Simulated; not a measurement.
**Ba2N: lattice vibrations and screening**

The task, for Ba2N: find the equilibrium cell, compute its response, tighten the relaxation for response calculations and get the zone-centre modes.

Computed with an electronic-structure code (DFT LDA, scalar-relativistic, plane waves, PAW, unless a step's input says otherwise).

1 further run of the same task is left out (set aside as unsound or not needed).

## Step 1: The starting structure

It takes space group R-3m (No. 166, trigonal). Conventional cell: a = 4.029 Å, b = 4.029 Å, c = 22.425 Å, α = 90.00°, β = 90.00°, γ = 120.00°. Ba (site symmetry 3m) has 3 N at 2.77 Å as nearest neighbours. Around N (site symmetry -3m) lie 6 Ba at 2.77 Å.

Structure file:

```
Ba N
1.0
     2.01450    1.16307    7.47500
    -2.01450    1.16307    7.47500
     0.00000   -2.32614    7.47500
Ba N
2 1
Direct
  0.26647 0.26647 0.26647
  0.73353 0.73353 0.73353
  0.00000 0.00000 0.00000
```

Source of the structure: the Crystallography Open Database.

## Step 2: Probe: one point at the start

Input file input.yaml:

```yaml
crystal:
  lattice:
    - [2.0145, 1.1630721173, 7.475]
    - [-2.0145, 1.1630721173, 7.475]
    - [0.0, -2.3261442346, 7.475]
  atoms:
    - { symbol: Ba, position: [0.26647, 0.26647, 0.26647] }
    - { symbol: Ba, position: [0.73353, 0.73353, 0.73353] }
    - { symbol: "N", position: [0.0, 0.0, 0.0] }
basis:
  ecutwfc: 420
kpoints:
  mp_grid: { grid: [6, 6, 6] }
hamiltonian:
  xc: lda
scf:
  occupations: { method: gaussian, width: 0.1 }
output:
  forces: true
  stress: true
  eigenvalues: true
```

Run with:

```
> dft run input.yaml --threads 1 --pin off --max-ram 3072MiB --backend cpu --events-out ev --progress --plain --runs-dir out
```

The log of the run, shortened:

```text
Warning: RAYON_NUM_THREADS=1 ignored (pool sized by the plan → 1); use --threads N
[...]
Pseudopotentials: kind: paw
Pseudopotential: Ba, paw, valence charge 10, recommended cutoff 420 eV (normal), Ba.paw
Pseudopotential: N, paw, valence charge 5, recommended cutoff 420 eV (normal), N.paw
Functional definition: SPW92
[...]
Crystal: 3 atoms, lattice volume = 105.084 Å³
Basis set: ecut = 420 eV, 2047 PW (Γ), FFT grids on a1−a3, a2−a3, a3
Bands: 17, of which v1, the nominal top of the filled ones, is band 13 counted from 1 (12 counted from 0)
Symmetry: 12 space group operations
Space group: R-3m (ITA 166), of the structure as read, at distance tolerance 4.7e-5 Å
k-points: 32 of 216
[...]
SCF converged after 8 iterations
Free energy (F): -11934.643534 eV
[...]
E sigma→0 (E₀):  -11934.638740 eV
Entropy (-TS):   -0.009588 eV (-3.196 meV/atom)
Fermi energy:    7.497612 eV
[...]
--- Forces (eV/Å), atoms counted from 1 ---
  atom   1  Ba     0.00000000     0.00000000     0.48953290
  atom   2  Ba     0.00000000    -0.00000000    -0.48953290
  atom   3  N      0.00000000     0.00000000    -0.00000000
[...]
--- Stress (GPa, compression-positive) ---
       -3.182507      -0.000000      -0.000000
        0.000000      -3.182507      -0.000000
       -0.000000      -0.000000      -2.532185
  P = ⅓ Tr σ = -2.9657 GPa (-29.657 kbar)
--- Band table (eV; the first three rows and the last of 32) ---
  k-point 0: bands = ["-20.6288", "-20.4705", "-6.9434", "-5.3712", "-5.3712", "-5.3077", "-5.2581", "-5.2581", "-3.4246", "4.7222", "5.5864", "5.5864", "6.0170", "9.1779", "9.3966", "9.9320", "9.9320"]
[...]
```

Run time: 8.5 s. Hardware: 1 thread of Intel Xeon at 2.50GHz (Skylake/Cascade Lake), shared host; peak memory 0.36 GiB.

From the probe: pressure -3.0 GPa, largest force 0.49 eV/Å, gap on this mesh none (metal). The gap decides the next run's mesh: 12×12×12 points.

## Step 3: The relaxation

Changes to input.yaml since step 2:

```diff
@@ -12,3 +12,3 @@
 kpoints:
-  mp_grid: { grid: [6, 6, 6] }
+  mp_grid: { grid: [12, 12, 12] }
 hamiltonian:
@@ -21 +21,10 @@
   eigenvalues: true
+  write_density: true
+  write_potential: true
+  elf: true
+  volumetric_format: npy
+relax:
+  adjacent_minimum: "off"
+  f_tol: 0.005
+  max_steps: 80
+  cell: { stress_tol: 0.05 }
```

Run with:

```
> dft run input.yaml --threads 1 --pin off --max-ram 3072MiB --backend cpu --events-out ev --progress --plain --runs-dir out
```

The log of the run:

```text
Warning: RAYON_NUM_THREADS=1 ignored (pool sized by the plan → 1); use --threads N
basis.fft_grid_basis auto: the FFT boxes are laid along the combinations [[1, -1, 0], [0, 1, 0], [0, -1, 1]] of the cell's own vectors, 4.029, 7.829 and 4.029 Å long. The dense box has 27×54×27 points. Along the cell's own vectors, as sized, it would have 54×54×54, 4.00 times as many. Of the 12 symmetry operations that the crystal satisfies within crystal.symmetry.tolerance (time reversal apart; of a slab, those that keep its plane) the dense box along the cell's own vectors carries 12, and the one as laid loses 8 of those. basis.fft_grid_basis: typed keeps the cell's own vectors: state it where this run's energies or levels are differenced outside the engine with another run's, or held beside a run that keeps those vectors. Those combinations have planes normal to reciprocal vector 3, as the cell's own vectors have. Each planar average written beside output.write_density, output.write_potential has a row for each plane of the box: 27. The volumetric files lie along those combinations, not along the cell's own vectors: a cube or XSF file states them, and fields.json those of NumPy files.
Engine: dft, x86_64-unknown-linux-gnu
[... 4 set-up lines as earlier in the session ...]
  exchange = slater_x
  correlation = pw_c
Crystal: 3 atoms, lattice volume = 105.084 Å³
Basis set: ecut = 420 eV, 2047 PW (Γ), FFT grids on a1−a2, a2, −a2+a3
Bands: 17, of which v1, the nominal top of the filled ones, is band 13 counted from 1 (12 counted from 0)
[... 2 set-up lines as earlier in the session ...]
k-points: 189 of 1728
Non-local potential: Ba, projectors of the file, l = 0: 3, l = 1: 2, l = 2: 2, l = 3: 2
Non-local potential: N, projectors of the file, l = 0: 2, l = 1: 2, l = 2: 1
PAW form: soft (Blöchl's): semilocal exchange-correlation on the pseudo side does not see the compensation charge
PAW frozen core: Ba, regenerated for the run's functional, and the local potential with it (the file was generated under x = pbe(κ = 0.804, μ = 0.2195149727645171), c = pbe(β = 0.06672455060314922))
PAW frozen core: N, regenerated for the run's functional, and the local potential with it (the file was generated under x = pbe(κ = 0.804, μ = 0.2195149727645171), c = pbe(β = 0.06672455060314922))
PAW one-centre angular grid: Ba, 194 points (default); XC on 64 Gauss nodes
PAW one-centre angular grid: N, 110 points (default); XC on 64 Gauss nodes
Initial density: superposition of atomic densities (neutral atoms: chi_scale 0, normalization atom), corrected by the library's trained network
Initial wavefunctions: pseudopotential atomic-orbital guess
Functional: x = slater, c = lda
SCF iter   1: F=—  HF=-11934.669329 eV  |F-HF|=—  |Δ(HF+E_count)|=         —  Δρ=1.12e-2  dr2=2.22e-1  ethr=1.77e-3  ⟨swp⟩=6.7  Hψ=19738  notcnv=0
preconditioner: auto → Kerker (q_TF=auto, 2.148 Å⁻¹)  [metal: Δε(μ)=0.003 eV  Ē_g=10.850 eV  σ=0.100 eV  W_gap=0.01  n_scr=22 (ndim 8)  ℏωp=16.6 eV  f_vac=0.000  D(μ)=2.62/eV (n_scr^D=22)]
SCF iter   2: F=—  HF=-11934.640726 eV  |F-HF|=—  |Δ(HF+E_count)|=   2.86e-2  Δρ=6.14e-3  dr2=3.29e-2  ethr=8.89e-4  ⟨swp⟩=2.4  Hψ=6380  notcnv=0  defer=17
SCF iter   3: F=—  HF=-11934.634927 eV  |F-HF|=—  |Δ(HF+E_count)|=   5.80e-3  Δρ=1.66e-3  dr2=2.83e-3  ethr=1.31e-4  ⟨swp⟩=2.0  Hψ=4079  notcnv=0  defer=17
SCF iter   4: F=—  HF=-11934.634535 eV  |F-HF|=—  |Δ(HF+E_count)|=   3.92e-4  Δρ=3.17e-4  dr2=2.08e-4  ethr=1.13e-5  ⟨swp⟩=2.2  Hψ=4292  notcnv=0  defer=17
SCF iter   5: F=—  HF=-11934.634547 eV  |F-HF|=—  |Δ(HF+E_count)|=   1.12e-5  Δρ=1.06e-4  dr2=3.07e-5  ethr=8.33e-7  ⟨swp⟩=2.0  Hψ=3671  notcnv=0  defer=17
SCF iter   6: F=—  HF=-11934.634548 eV  |F-HF|=—  |Δ(HF+E_count)|=   9.40e-7  Δρ=3.09e-5  dr2=4.41e-6  ethr=1.23e-7  ⟨swp⟩=1.1  Hψ=3225  notcnv=0  defer=17
SCF iter   7: F=—  HF=-11934.634547 eV  |F-HF|=—  |Δ(HF+E_count)|=   6.38e-7  Δρ=7.23e-6  dr2=2.64e-7  ethr=1.76e-8  ⟨swp⟩=1.5  Hψ=3332  notcnv=0  defer=17
SCF iter   8: F=-11934.634547 eV  HF=-11934.634547 eV  |F-HF|=9.90e-9  |Δ(HF+E_count)|=   3.00e-8  Δρ=2.40e-6  dr2=1.73e-8  ethr=4.00e-10  ⟨swp⟩=9.6  Hψ=23798  notcnv=0
SCF 1 converged in 8 iterations: F = -11934.634547 eV  dr2 = 1.73e-8
relax step   1: F+E_penalty+E_count = -11934.63454698 eV  Δ(F+E_penalty+E_count) = +0.000e0 eV  max|allowed force component| = 5.116e-1 eV/Å  Δτ_max = 0.0000 Å  P = -3.085 GPa  Ω = 105.084 Å³  (8 SCF iters, dr2 threshold 1.00e-7 eV, accepted)
Crystal: 3 atoms, lattice volume = 97.278 Å³
Basis set: ecut = 420 eV, 1939 PW (Γ), FFT grids on a1−a2, a2, −a2+a3
Initial density: handed on by an earlier stage of this run
Initial wavefunctions: those handed on with the density
SCF iter   1: F=—  HF=-11934.821420 eV  |F-HF|=—  |Δ(HF+E_count)|=         —  Δρ=2.65e-2  dr2=2.06e0  ethr=3.10e-3  ⟨swp⟩=7.2  Hψ=19497  notcnv=0
preconditioner: auto → Kerker (q_TF=auto, 2.175 Å⁻¹)  [metal: Δε(μ)=0.015 eV  Ē_g=11.455 eV  σ=0.100 eV  W_gap=0.09  n_scr=16 (ndim 8)  ℏωp=17.3 eV  f_vac=0.000  D(μ)=2.58/eV (n_scr^D=22)]
SCF iter   2: F=—  HF=-11934.564126 eV  |F-HF|=—  |Δ(HF+E_count)|=   2.57e-1  Δρ=1.13e-2  dr2=4.56e-1  ethr=3.10e-3  ⟨swp⟩=2.7  Hψ=6615  notcnv=0  defer=19
SCF iter   3: F=—  HF=-11934.507755 eV  |F-HF|=—  |Δ(HF+E_count)|=   5.64e-2  Δρ=5.30e-3  dr2=2.65e-1  ethr=1.82e-3  ⟨swp⟩=2.0  Hψ=3813  notcnv=0  defer=19
SCF iter   4: F=—  HF=-11934.454740 eV  |F-HF|=—  |Δ(HF+E_count)|=   5.30e-2  Δρ=1.83e-3  dr2=3.93e-3  ethr=1.06e-3  ⟨swp⟩=3.8  Hψ=6107  notcnv=0  defer=19
SCF iter   5: F=—  HF=-11934.453973 eV  |F-HF|=—  |Δ(HF+E_count)|=   7.67e-4  Δρ=6.34e-4  dr2=1.33e-3  ethr=1.57e-5  ⟨swp⟩=2.5  Hψ=6583  notcnv=0  defer=19
SCF iter   6: F=—  HF=-11934.453770 eV  |F-HF|=—  |Δ(HF+E_count)|=   2.03e-4  Δρ=1.39e-4  dr2=3.38e-5  ethr=5.30e-6  ⟨swp⟩=2.0  Hψ=3784  notcnv=0  defer=19
SCF iter   7: F=—  HF=-11934.453774 eV  |F-HF|=—  |Δ(HF+E_count)|=   4.26e-6  Δρ=3.05e-5  dr2=1.72e-6  ethr=1.35e-7  ⟨swp⟩=2.1  Hψ=4269  notcnv=0  defer=19
SCF iter   8: F=-11934.453774 eV  HF=-11934.453774 eV  |F-HF|=6.35e-8  |Δ(HF+E_count)|=   3.41e-7  Δρ=9.55e-6  dr2=1.57e-7  ethr=1.20e-9  ⟨swp⟩=11.5  Hψ=29343  notcnv=0
SCF 2 converged in 8 iterations: F = -11934.453774 eV  dr2 = 1.57e-7
relax step   2: F+E_penalty+E_count = -11934.45377439 eV  Δ(F+E_penalty+E_count) = +1.808e-1 eV  max|allowed force component| = 1.614e0 eV/Å  Δτ_max = 0.1949 Å  P = +3.643 GPa  Ω = 97.278 Å³  energy of the carried Pulay correction = +5.741e-3 eV  (8 SCF iters, dr2 threshold 3.00e-7 eV, rejected (line search))
Crystal: 3 atoms, lattice volume = 98.752 Å³
Basis set: ecut = 420 eV, 1963 PW (Γ), FFT grids on a1−a2, a2, −a2+a3
SCF iter   1: F=—  HF=-11935.048464 eV  |F-HF|=—  |Δ(HF+E_count)|=         —  Δρ=2.76e-2  dr2=2.24e0  ethr=3.10e-3  ⟨swp⟩=7.3  Hψ=18934  notcnv=0
preconditioner: auto → Kerker (q_TF=auto, 2.170 Å⁻¹)  [metal: Δε(μ)=0.018 eV  Ē_g=10.694 eV  σ=0.100 eV  W_gap=0.10  n_scr=22 (ndim 8)  ℏωp=17.1 eV  f_vac=0.000  D(μ)=2.57/eV (n_scr^D=22)]
SCF iter   2: F=—  HF=-11934.837794 eV  |F-HF|=—  |Δ(HF+E_count)|=   2.11e-1  Δρ=1.57e-2  dr2=3.76e-1  ethr=3.10e-3  ⟨swp⟩=2.9  Hψ=6699  notcnv=0  defer=16
SCF iter   3: F=—  HF=-11934.780466 eV  |F-HF|=—  |Δ(HF+E_count)|=   5.73e-2  Δρ=4.83e-3  dr2=2.04e-1  ethr=1.50e-3  ⟨swp⟩=2.2  Hψ=4696  notcnv=0  defer=16
SCF iter   4: F=—  HF=-11934.748076 eV  |F-HF|=—  |Δ(HF+E_count)|=   3.24e-2  Δρ=2.42e-3  dr2=5.78e-2  ethr=8.14e-4  ⟨swp⟩=1.3  Hψ=3360  notcnv=0  defer=16
SCF iter   5: F=—  HF=-11934.736855 eV  |F-HF|=—  |Δ(HF+E_count)|=   1.12e-2  Δρ=6.13e-4  dr2=3.17e-3  ethr=2.31e-4  ⟨swp⟩=2.4  Hψ=5081  notcnv=0  defer=16
SCF iter   6: F=—  HF=-11934.736345 eV  |F-HF|=—  |Δ(HF+E_count)|=   5.10e-4  Δρ=1.10e-4  dr2=4.59e-5  ethr=1.27e-5  ⟨swp⟩=2.3  Hψ=4269  notcnv=0  defer=16
SCF iter   7: F=—  HF=-11934.736340 eV  |F-HF|=—  |Δ(HF+E_count)|=   4.77e-6  Δρ=2.59e-5  dr2=1.44e-6  ethr=1.84e-7  ⟨swp⟩=2.6  Hψ=5145  notcnv=0  defer=16
SCF iter   8: F=—  HF=-11934.736340 eV  |F-HF|=—  |Δ(HF+E_count)|=   1.47e-8  Δρ=5.60e-6  dr2=7.09e-8  ethr=5.75e-9  ⟨swp⟩=2.4  Hψ=5534  notcnv=0  defer=16
SCF iter   9: F=—  HF=-11934.736340 eV  |F-HF|=—  |Δ(HF+E_count)|=   1.09e-9  Δρ=1.51e-6  dr2=4.11e-9  ethr=2.83e-10  ⟨swp⟩=1.8  Hψ=3693  notcnv=0  defer=16
SCF iter  10: F=—  HF=-11934.736340 eV  |F-HF|=—  |Δ(HF+E_count)|=  5.75e-10  Δρ=4.07e-7  dr2=2.57e-10  ethr=1.65e-11  ⟨swp⟩=2.0  Hψ=5173  notcnv=0  defer=16
SCF iter  11: F=-11934.736340 eV  HF=-11934.736340 eV  |F-HF|=1.46e-11  |Δ(HF+E_count)|=  7.46e-11  Δρ=1.09e-7  dr2=1.72e-11  ethr=1.00e-12  ⟨swp⟩=7.4  Hψ=17841  notcnv=0
SCF 3 converged in 11 iterations: F = -11934.736340 eV  dr2 = 1.72e-11
relax step   3: F+E_penalty+E_count = -11934.73634043 eV  Δ(F+E_penalty+E_count) = -1.018e-1 eV  max|allowed force component| = 9.877e-2 eV/Å  Δτ_max = 0.0146 Å  P = -1.067 GPa  Ω = 98.752 Å³  energy of the carried Pulay correction = +4.623e-3 eV  (11 SCF iters, accepted)
[... 12 lines left out ...]
relax step   4: F+E_penalty+E_count = -11934.75366740 eV  Δ(F+E_penalty+E_count) = -1.733e-2 eV  max|allowed force component| = 2.360e-2 eV/Å  Δτ_max = 0.0129 Å  P = +0.227 GPa  Ω = 94.318 Å³  energy of the carried Pulay correction = +8.036e-3 eV  (7 SCF iters, dr2 threshold 3.00e-7 eV, accepted)
[... 11 lines left out ...]
relax step   5: F+E_penalty+E_count = -11934.75371076 eV  Δ(F+E_penalty+E_count) = -4.337e-5 eV  max|allowed force component| = 2.373e-2 eV/Å  Δτ_max = 0.0141 Å  P = +0.040 GPa  Ω = 95.581 Å³  energy of the carried Pulay correction = +7.048e-3 eV  (6 SCF iters, dr2 threshold 1.84e-7 eV, accepted)
[... 10 lines left out ...]
relax step   6: F+E_penalty+E_count = -11934.75380512 eV  Δ(F+E_penalty+E_count) = -9.436e-5 eV  max|allowed force component| = 1.192e-3 eV/Å  Δτ_max = 0.0023 Å  P = +0.003 GPa  Ω = 95.539 Å³  energy of the carried Pulay correction = +7.080e-3 eV  (6 SCF iters, dr2 threshold 3.52e-8 eV, accepted)
[... 10 lines left out ...]
relax step   7: F+E_penalty+E_count = -11934.74941296 eV  Δ(F+E_penalty+E_count) = +4.392e-3 eV  max|allowed force component| = 9.556e-4 eV/Å  Δτ_max = 0.0000 Å  P = -0.073 GPa  Ω = 95.539 Å³  stress off target by 8.38e-2 GPa  SCF on the basis re-selected at this cell (its energy is not comparable with the rows above)  (6 SCF iters)
[... 11 lines left out ...]
relax step   8: F+E_penalty+E_count = -11934.74972600 eV  Δ(F+E_penalty+E_count) = -3.130e-4 eV  max|allowed force component| = 1.959e-4 eV/Å  Δτ_max = 0.0023 Å  P = -0.003 GPa  Ω = 95.230 Å³  energy of the carried Pulay correction = +2.371e-4 eV  (6 SCF iters, dr2 threshold 1.75e-8 eV, accepted)
iter 1 solved again at ethr=1.52e-6 eV; its pass at ethr=3.10e-3 eV (dr2=3.79e-4 eV) is discarded
SCF iter   1: F=—  HF=-11934.749487 eV  |F-HF|=—  |Δ(HF+E_count)|=         —  Δρ=9.94e-6  dr2=2.46e-8  ethr=1.52e-6  ⟨swp⟩=2.9  Hψ=26997  notcnv=0
eigensolver tolerance schedule: the retry pair's looser diagonalisation over-reported the residual by 15430.89 of it (diagonalisation noise at an unbounded share of the residual, at the tolerance the schedule requests for it); recorded, not acted on — ethr = c·dr2/N_el stays at c = 1.0e-1
preconditioner: auto → Kerker (q_TF=auto, 2.183 Å⁻¹)  [metal: Δε(μ)=0.003 eV  Ē_g=11.018 eV  σ=0.100 eV  W_gap=0.01  n_scr=16 (ndim 8)  ℏωp=17.4 eV  f_vac=0.000  D(μ)=2.27/eV (n_scr^D=16)]
SCF iter   2: F=—  HF=-11934.749487 eV  |F-HF|=—  |Δ(HF+E_count)|=   6.45e-7  Δρ=5.08e-6  dr2=1.06e-8  ethr=9.83e-11  ⟨swp⟩=3.0  Hψ=7484  notcnv=0
SCF iter   3: F=—  HF=-11934.749487 eV  |F-HF|=—  |Δ(HF+E_count)|=  5.48e-10  Δρ=2.60e-6  dr2=1.56e-9  ethr=4.24e-11  ⟨swp⟩=2.0  Hψ=3731  notcnv=0
SCF iter   4: F=—  HF=-11934.749487 eV  |F-HF|=—  |Δ(HF+E_count)|=  3.75e-10  Δρ=8.17e-7  dr2=5.06e-10  ethr=6.25e-12  ⟨swp⟩=2.1  Hψ=3867  notcnv=0
SCF iter   5: F=—  HF=-11934.749487 eV  |F-HF|=—  |Δ(HF+E_count)|=  2.18e-11  Δρ=2.00e-7  dr2=1.62e-10  ethr=2.02e-12  ⟨swp⟩=1.0  Hψ=3213  notcnv=0
SCF iter   6: F=-11934.749487 eV  HF=-11934.749487 eV  |F-HF|=3.64e-12  |Δ(HF+E_count)|=  2.00e-11  Δρ=4.45e-8  dr2=4.88e-12  ethr=1.00e-12  ⟨swp⟩=4.8  Hψ=14963  notcnv=0
SCF 9 converged in 6 iterations: F = -11934.749487 eV  dr2 = 4.88e-12
relax step   9: F+E_penalty+E_count = -11934.74948741 eV  Δ(F+E_penalty+E_count) = +2.386e-4 eV  max|allowed force component| = 2.401e-4 eV/Å  Δτ_max = 0.0000 Å  P = -0.005 GPa  Ω = 95.230 Å³  stress off target by 6.07e-3 GPa  SCF on the basis re-selected at this cell (its energy is not comparable with the rows above)  (6 SCF iters)
basis re-selected at this cell: Δ(F+E_penalty+E_count) = +2.386e-4 eV, ΔP = -0.002 GPa vs the last step (what re-selecting the basis moved, of the pressure what is left beyond the Pulay correction that the steps carried, after the strain that the cell walked since its last selection, with what the two solves' SCF thresholds leave and, on support functions, any second-order correction that the steps lacked; it is no measure of the basis error at this ecutwfc). This SCF's stress stands 6.07e-3 GPa from its target on what of the cell is left free (relax.cell.stress_tol is 5.00e-2 GPa) and its largest allowed force component is 2.40e-4 eV/Å (relax.f_tol is 5.00e-3 eV/Å): within both
SCF converged after 6 iterations
Free energy (F): -11934.749487 eV
Harris-Foulkes:  -11934.749487 eV  (|F-HF|=3.64e-12)
Internal energy: -11934.738154 eV  (E = F + TS)
E sigma→0 (E₀):  -11934.743821 eV
Entropy (-TS):   -0.011334 eV (-3.778 meV/atom)
Fermi energy:    8.498649 eV
--- Per-component energies (eV) ---
  E_band       = -92.506743
  E_kinetic    = 468.855612
  E_local      = -1198.010977  (includes V_loc(G=0)·N_el)
  E_nonlocal   = 168.513898
  E_hartree    = 457.223229
  E_xc         = -394.537281
  E_vxc        = -349.496694  (∫ρ·V_xc dr)
  E_paw        = -10233.185877  (= ΣΔE_a)
  E_vpaw       = -96.815044  (= ΣTr[D̂ρ^β])
  E_aug_tail   = 0.000081  (compensation charges beyond the density's cutoff)
  E_ewald      = -1204.241914
  E_core_change = 0.645075  (= ΣΔE_core)
  E_smearing   = -0.011334  (= −TS)
  E_closure    = 0.000000  (closes the sum)
  Σ components = -11934.749487   (vs F -11934.749487, Δ=0.00e0)
--- Forces (eV/Å), atoms counted from 1 ---
  atom   1  Ba    -0.00000000     0.00000000    -0.00024006
  atom   2  Ba     0.00000000    -0.00000000     0.00024006
  atom   3  N      0.00000000     0.00000000    -0.00000000
  max |Σ_I F_I| component: 2.31e-18 eV/Å
--- Stress (GPa, compression-positive) ---
       -0.005176       0.000000       0.000000
        0.000000      -0.005176       0.000000
        0.000000       0.000000      -0.006065
  P = ⅓ Tr σ = -0.0055 GPa (-0.055 kbar)
--- Band table (eV; the first three rows and the last of 189) ---
  k-point 0: bands = ["-19.5420", "-19.3187", "-6.2720", "-4.1003", "-4.0838", "-4.0838", "-3.9630", "-3.9630", "-2.2290", "5.4855", "6.3423", "6.3423", "7.0735", "10.0418", "10.4589", "11.0818", "11.0818"]
  k-point 1: bands = ["-19.5268", "-19.3102", "-6.2547", "-4.2507", "-4.1257", "-4.1047", "-4.0539", "-3.9686", "-2.1630", "5.6306", "6.1751", "6.3839", "7.3891", "10.1234", "10.1795", "10.9652", "11.2023"]
  k-point 2: bands = ["-19.4841", "-19.2873", "-6.2224", "-4.5941", "-4.3521", "-4.2241", "-4.0668", "-3.9977", "-2.0744", "5.8676", "6.1777", "6.4857", "7.8541", "9.6311", "10.4335", "10.7196", "11.4976"]
  k-point 188: bands = ["-19.5367", "-19.3245", "-6.2123", "-4.2434", "-4.0793", "-4.0793", "-3.9678", "-3.9678", "-2.1488", "5.3996", "6.3474", "6.3474", "7.8374", "8.9399", "10.6489", "11.1323", "11.1323"]
--- Relaxed structure (7 steps of the walk, 6 accepted, 2 SCFs on fresh bases) ---
  F+E_penalty+E_count = -11934.74948741 eV   max|allowed force component| = 2.401e-4 eV/Å   (the final SCF, on the basis selected at the relaxed cell)
  cell:  # Å, volume = 95.2303 Å³
    - [1.928229973445378, 1.113264094228194, 7.39378579331834]
    - [-1.928229973445378, 1.113264094228194, 7.39378579331834]
    - [1.0827962923042067e-32, -2.226528188456388, 7.39378579331834]
  atoms:
    - { symbol: Ba, position: [0.2669700634864116, 0.2669700634864116, 0.2669700634864116] }
    - { symbol: Ba, position: [0.7330299365135884, 0.7330299365135884, 0.7330299365135884] }
    - { symbol: N, position: [-2.5785558914556714e-20, -2.578555891455682e-20, -2.5785558914556762e-20] }
```

Run time: 6.9 min. Hardware: 1 thread of Intel Xeon at 2.50GHz (Skylake/Cascade Lake), shared host; peak memory 0.6 GiB.

The steps of the relaxation:

| step | E - E(step 1) (eV/cell) | largest force component (eV/Å) | pressure (GPa) | volume (Å³) |
| --- | --- | --- | --- | --- |
| 1 | 0.0000 | 0.5116 | -3.09 | 105.08 |
| 2 | 0.1808 | 1.6143 | 3.64 | 97.28 |
| 3 | -0.1018 | 0.0988 | -1.07 | 98.75 |
| 4 | -0.1191 | 0.0236 | 0.23 | 94.32 |
| 5 | -0.1192 | 0.0237 | 0.04 | 95.58 |
| 6 | -0.1193 | 0.0012 | 0.00 | 95.54 |
| 7 | -0.1149 | 0.0010 | -0.07 | 95.54 |
| 8 | -0.1152 | 0.0002 | 0.00 | 95.23 |
| 9 | -0.1149 | 0.0002 | -0.01 | 95.23 |

Step 1 is the start. Steps 7, 9 each repeat the geometry before them on a plane-wave basis chosen anew, so the energy can jump there without any move. Step 2 was tried and not accepted.

Lengths and angles in the start's conventional setting:

|  | before | after | change |
| --- | --- | --- | --- |
| a (Å) | 4.029 | 3.856 | -4.3 % |
| b (Å) | 4.029 | 3.856 | -4.3 % |
| c (Å) | 22.425 | 22.181 | -1.1 % |
| volume (Å³/atom) | 35.03 | 31.74 | -9.4 % |
| shortest distance (Å) | 2.768 | 2.669 | -3.6 % |
| space group (0.01 Å) | R-3m | R-3m | same |

The run keeps the 12 symmetry operations of the start, so it could not have lowered the symmetry.

The maps below are laid out on this run's own conventional cell (a, b, c = 3.856, 3.856, 22.181 Å).

Density in a lattice plane of the grid's cell (edges 3.86 and 22.18 Å, at 0.000 of the third edge), which holds Ba and N.

Values in e/Å³, 12 rows by 6 columns:
```
0.05 0.07 0.22 0.44 0.22 0.07
0.03 0.03 0.03 0.03 0.03 0.03
0.84 1.31 0.23 0.05 0.23 1.31
0.13 0.11 0.17 0.27 0.17 0.11
0.03 0.06 0.22 0.40 0.22 0.06
0.03 0.03 0.03 0.03 0.03 0.03
0.03 0.06 0.22 0.40 0.22 0.06
0.13 0.11 0.17 0.27 0.17 0.11
0.84 1.31 0.23 0.05 0.23 1.31
0.03 0.03 0.03 0.03 0.03 0.03
0.05 0.07 0.22 0.44 0.22 0.07
3.50 1.39 0.18 0.08 0.18 1.39
```
Columns run along the first of these edges and rows up along the second, over one cell in 6 and 12 even steps from the bottom left corner. Atoms in the plane (fractional): Ba at (0.00, 0.27), Ba at (0.00, 0.73), N at (0.00, 0.00).

ELF in the same plane.

Ten even steps from '0' (0.02) to '9' (0.87):
```
733733
003730
432123
211211
295059
981418
002320
005750
101210
754345
101210
005750
002320
981418
295059
211211
432123
003730
733733
093039
```
Columns run along the first of these edges and rows up along the second, over one cell in 6 and 20 even steps from the bottom left corner. Atoms in the plane (fractional): Ba at (0.00, 0.27), Ba at (0.00, 0.73), N at (0.00, 0.00).

Both are smooth fields of the valence electrons: close to the nuclei they are not physical.

Outside the cores ELF peaks at 0.83 in the shell around N, 0.7 Å from N; 0.61 between the atoms, 3.1 Å from Ba.

(Continued in part 2 of 3.)
